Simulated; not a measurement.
# Mg: response to strain

Aim: deform Mg (equal xx and yy strain of -2 %) and compute stress, forces and field gradients with LAPW, PAW and all-electron datasets made for the crystal.

Computed with an electronic-structure code (DFT PBEsol, scalar-relativistic, unless a step's input says otherwise).

**1. The starting structure**

The structure is cubic, space group Im-3m (No. 229). The conventional cell has a = 2.953 Å, b = 2.953 Å, c = 2.953 Å, α = 90.00°, β = 90.00°, γ = 90.00°. Mg (site symmetry m-3m) has 8 Mg at 2.56 Å as nearest neighbours.

As a file:

```cif
data_structure
_symmetry_space_group_name_H-M 'Im-3m'
_symmetry_Int_Tables_number 229
_cell_length_a 2.9530
_cell_length_b 2.9530
_cell_length_c 2.9530
_cell_angle_alpha 90.000
_cell_angle_beta 90.000
_cell_angle_gamma 90.000
_cell_volume 25.75
loop_
_atom_site_label
_atom_site_type_symbol
_atom_site_symmetry_multiplicity
_atom_site_Wyckoff_symbol
_atom_site_fract_x
_atom_site_fract_y
_atom_site_fract_z
_atom_site_occupancy
Mg1 Mg 2 a 0.00000 0.00000 0.00000 1
```

The file gives the conventional cell by its symmetry; the runs use the cell typed in the input.

**2. After the deformation**

Space group Im-3m before, I4/mmm after.

**3. All-electron LAPW**

Input file input.yaml:

```yaml
crystal:
  lattice:
    - [-1.44697, 1.44697, 1.4765]
    - [1.44697, -1.44697, 1.4765]
    - [1.44697, 1.44697, -1.4765]
  atoms:
    - { symbol: Mg, position: [0.0, 0.0, 0.0] }
kpoints:
  mp_grid: { grid: [16, 16, 16] }
  band_path:
    path:
      - [0.0, 0.0, 0.0]
      - [0.0, 0.0, 0.5]
      - [0.25, 0.25, 0.25]
      - [0.0, 0.5, 0.0]
      - [0.0, 0.0, 0.0]
      - [0.5, 0.5, -0.5]
      - [0.4901, 0.5099, -0.4901]
      - [-0.4901, 0.4901, 0.4901]
      - [0.0, 0.0, 0.0]
    npoints: 5
scf:
  occupations: { method: fermi_dirac, width: 0.05 }
hamiltonian:
  xc: pbesol
  pseudopotentials: { kind: all_electron, lapw: { basis_error: 0.00025 } }
output:
  forces: true
  stress: true
  eigenvalues: true
```

On the command line:

```sh
$ dft run input.yaml --threads 1 --pin off --max-ram 3072MiB --backend cpu --events-out ev --progress --plain --runs-dir out
```

Standard output (excerpt; [...] marks lines left out):

```text
LAPW: plane waves up to 8.039 Å⁻¹, error target 2.5e-4 eV per atom; small_component_spin mean_spin; Mg in spheres of 1.262 Å, 10 of its electrons in bands, Dirac shells []
[...]
Pseudopotentials: kind: all_electron
Pseudopotential: Mg, LAPW, valence charge 10, Koelling and Harmon's equation, gaussian nucleus
Functional definition: PBEsol
[...]
Crystal: 1 atoms, lattice volume = 12.366 Å³
Basis set: ecut = 246.22753309758357 eV, 103 PW (Γ), exchange–correlation at level 2
Bands: 9, of which v1, the nominal top of the filled ones, is band 5 counted from 1 (4 counted from 0)
Symmetry: 16 space group operations
Space group: I4/mmm (ITA 139), of the structure as read, at distance tolerance 2.3e-5 Å
k-points: 349 of 4096
[...]
SCF iter   1: F=—  HF=-5438.291647 eV  |F-HF|=—  |Δ(HF+E_count)|=         —  Δρ=1.54e-2  dr2=1.79e-2  ethr=1.79e-4  ⟨swp⟩=3.3  Hψ=25070  notcnv=0
[...]
SCF iter   5: F=-5438.272357 eV  HF=-5438.272357 eV  |F-HF|=2.85e-9  |Δ(HF+E_count)|=   3.62e-7  Δρ=2.00e-6  dr2=2.27e-10  ethr=5.31e-10  ⟨swp⟩=2.3  Hψ=7915  notcnv=0
[...]
NSCF: frozen V_eff on 41 k-points
SCF converged after 5 iterations
Free energy (F): -5438.272357 eV
[...]
E sigma→0 (E₀):  -5438.271199 eV
Entropy (-TS):   -0.002314 eV (-2.314 meV/atom)
Fermi energy:    11.922502 eV
[...]
--- Forces (eV/Å), atoms counted from 1 ---
  atom   1  Mg     0.00000000     0.00000000    -0.00000000
[...]
--- Stress (GPa, compression-positive) ---
       70.234285      -0.000000       0.000000
       -0.000000      70.234285      -0.000000
        0.000000      -0.000000      68.474408
  P = ⅓ Tr σ = 69.6477 GPa (696.477 kbar)
--- Band table (eV; the first three rows and the last of 349) ---
  k-point 0: bands = ["-63.3672", "-30.1537", "-30.1520", "-30.1520", "1.8745", "29.4719", "29.4719", "30.0721", "32.1862"]
[...]
```

Run time: 13 s. Hardware: 1 thread of Arm Neoverse V1, shared host; peak memory 0.34 GiB.

In short: pressure 69.65 GPa; no gap.

**4. PAW on the default files**

Input file input.yaml:

```yaml
crystal:
  lattice:
    - [-1.44697, 1.44697, 1.4765]
    - [1.44697, -1.44697, 1.4765]
    - [1.44697, 1.44697, -1.4765]
  atoms:
    - { symbol: Mg, position: [0.0, 0.0, 0.0] }
kpoints:
  mp_grid: { grid: [16, 16, 16] }
scf:
  occupations: { method: fermi_dirac, width: 0.05 }
hamiltonian:
  xc: pbesol
  pseudopotentials: { kind: paw }
output:
  forces: true
  stress: true
  eigenvalues: true
  efg: { contact_densities: true }
```

On the command line:

```sh
$ dft run input.yaml --threads 1 --pin off --max-ram 3072MiB --backend cpu --events-out ev --progress --plain --runs-dir out
```

Standard output (excerpt; [...] marks lines left out):

```text
[...]
Pseudopotentials: kind: paw
Pseudopotential: Mg, paw, valence charge 10, recommended cutoff 420 eV (normal)
Functional definition: PBEsol
[...]
Crystal: 1 atoms, lattice volume = 12.366 Å³
Basis set: ecut = 420 eV, 233 PW (Γ), exchange–correlation on 36×36×36 points (8 copies of the dense FFT grid, shifted against one another)
Bands: 9, of which v1, the nominal top of the filled ones, is band 5 counted from 1 (4 counted from 0)
Symmetry: 16 space group operations
Space group: I4/mmm (ITA 139), of the structure as read, at distance tolerance 2.3e-5 Å
k-points: 349 of 4096
[...]
SCF iter   1: F=—  HF=-1910.676597 eV  |F-HF|=—  |Δ(HF+E_count)|=         —  Δρ=3.42e-3  dr2=4.42e-4  ethr=1.77e-3  ⟨swp⟩=5.1  Hψ=21660  notcnv=0
[...]
SCF iter   6: F=-1910.675819 eV  HF=-1910.675819 eV  |F-HF|=4.55e-13  |Δ(HF+E_count)|=  2.49e-10  Δρ=1.04e-7  dr2=4.66e-13  ethr=1.42e-12  ⟨swp⟩=1.1  Hψ=9547  notcnv=0
[...]
SCF converged after 6 iterations
Free energy (F): -1910.675819 eV
[...]
E sigma→0 (E₀):  -1910.674660 eV
Entropy (-TS):   -0.002318 eV (-2.318 meV/atom)
Fermi energy:    12.410304 eV
[...]
--- Forces (eV/Å), atoms counted from 1 ---
  atom   1  Mg     0.00000000     0.00000000     0.00000000
[...]
--- Stress (GPa, compression-positive) ---
       70.228228      -0.000000      -0.000000
       -0.000000      70.228228      -0.000000
       -0.000000       0.000000      68.472717
  P = ⅓ Tr σ = 69.6431 GPa (696.431 kbar)
--- PAW observables at the nuclei: V_zz in 10²¹ V/m², potentials from the cell's mean, atoms counted from 1 ---
  atom   1  Mg V_zz =    +0.137705   η = 0.0000   by run symmetry: allowed
            electrostatic potential = -1106.063186 V   contact ρ = 7768.475789 e/Å³
--- Band table (eV; the first three rows and the last of 349) ---
  k-point 0: bands = ["-62.8293", "-29.6061", "-29.6043", "-29.6043", "2.3609", "29.9963", "29.9963", "30.5986", "32.7012"]
[...]
```

Wall time 3.1 s (1 thread of Arm Neoverse V1, shared host); peak memory 0.3 GiB.

This run gives: pressure 69.64 GPa; no gap; Vzz Mg 0.14 (η = 0.00) (10²¹ V/m²).

**5. All-electron PAW on datasets made for the crystal**

Changes to input.yaml since step 4:

```diff
@@ -13,3 +13,3 @@
   xc: pbesol
-  pseudopotentials: { kind: paw }
+  pseudopotentials: { kind: all_electron, datasets: crystal }
 output:
```

On the command line:

```sh
$ dft run input.yaml --threads 1 --pin off --max-ram 3072MiB --backend cpu --events-out ev --progress --plain --runs-dir out
```

Standard output (excerpt; [...] marks lines left out):

```text
[...]
Pseudopotentials: kind: all_electron
Pseudopotential: Mg, paw, valence charge 10, recommended cutoff 160 eV (normal), Koelling and Harmon's equation, gaussian nucleus
Functional definition: PBEsol
[...]
Crystal: 1 atoms, lattice volume = 12.366 Å³
Basis set: ecut = 160 eV, 55 PW (Γ), exchange–correlation on 24×24×24 points (8 copies of the dense FFT grid, shifted against one another)
Bands: 5, of which v1, the nominal top of the filled ones, is band 1 counted from 1 (0 counted from 0)
Symmetry: 16 space group operations
Space group: I4/mmm (ITA 139), of the structure as read, at distance tolerance 2.3e-5 Å
k-points: 349 of 4096
[...]
SCF iter   1: F=—  HF=-5438.271806 eV  |F-HF|=—  |Δ(HF+E_count)|=         —  Δρ=2.29e-2  dr2=6.22e-2  ethr=3.04e-3  ⟨swp⟩=3.0  Hψ=11021  notcnv=0
[...]
Fermi energy:    11.922541 eV
[...]
  The terms above E_closure are by the made datasets' own strengths, without shells solved beside the bands.
--- Forces (eV/Å), atoms counted from 1 ---
  atom   1  Mg     0.00000000     0.00000000     0.00000000
[...]
--- Stress (GPa, compression-positive) ---
       70.234671       0.000000       0.000000
        0.000000      70.234671       0.000000
       -0.000000      -0.000000      68.475003
  P = ⅓ Tr σ = 69.6481 GPa (696.481 kbar)
  It holds what live shells' own plane waves past their cutoff add
--- PAW observables at the nuclei: V_zz in 10²¹ V/m², potentials from the cell's mean, atoms counted from 1 ---
  atom   1  Mg V_zz =    +0.145926   η = 0.0000   by run symmetry: allowed
            electrostatic potential = -1104.925072 V   contact ρ = 7772.699100 e/Å³
--- Band table (eV; the first three rows and the last of 349) ---
  k-point 0: bands = ["1.8745", "29.4723", "29.4723"]
[...]
```

It took 4.8 s on 1 thread of Arm Neoverse V1, shared host; peak memory 0.28 GiB.

Result: pressure 69.65 GPa; no gap; Vzz Mg 0.15 (η = 0.00) (10²¹ V/m²).

**6. Stress and forces compared**

Stress (GPa, compression positive):

| method | xx | yy | zz | yz | xz | xy |
| --- | --- | --- | --- | --- | --- | --- |
| LAPW | 70.23 | 70.23 | 68.47 | 0.00 | 0.00 | 0.00 |
| PAW | 70.23 | 70.23 | 68.47 | 0.00 | 0.00 | 0.00 |
| crystal datasets | 70.23 | 70.23 | 68.48 | 0.00 | 0.00 | 0.00 |

| method | pressure (GPa) | Vzz Mg (10²¹ V/m²) | SCF cycles, all passes |
| --- | --- | --- | --- |
| LAPW | 69.65 | – | 5 |
| PAW | 69.64 | 0.14 | 6 |
| crystal datasets | 69.65 | 0.15 | 6 |

**7. Summary of results**

| quantity | value |
| --- | --- |
| pressure | LAPW 69.65, PAW 69.64, crystal datasets 69.65 GPa |
| largest shear or deviatoric stress (LAPW) | 1.17 GPa |

**Reading.** The largest part of the stress beyond the pressure is 1.17 GPa in size, in the zz component. No run of the undeformed cell stands beside it, so the pressure holds what the given cell had before the change. PAW: stress within 0.01 GPa of LAPW. Crystal datasets: stress within 0.01 GPa of LAPW.
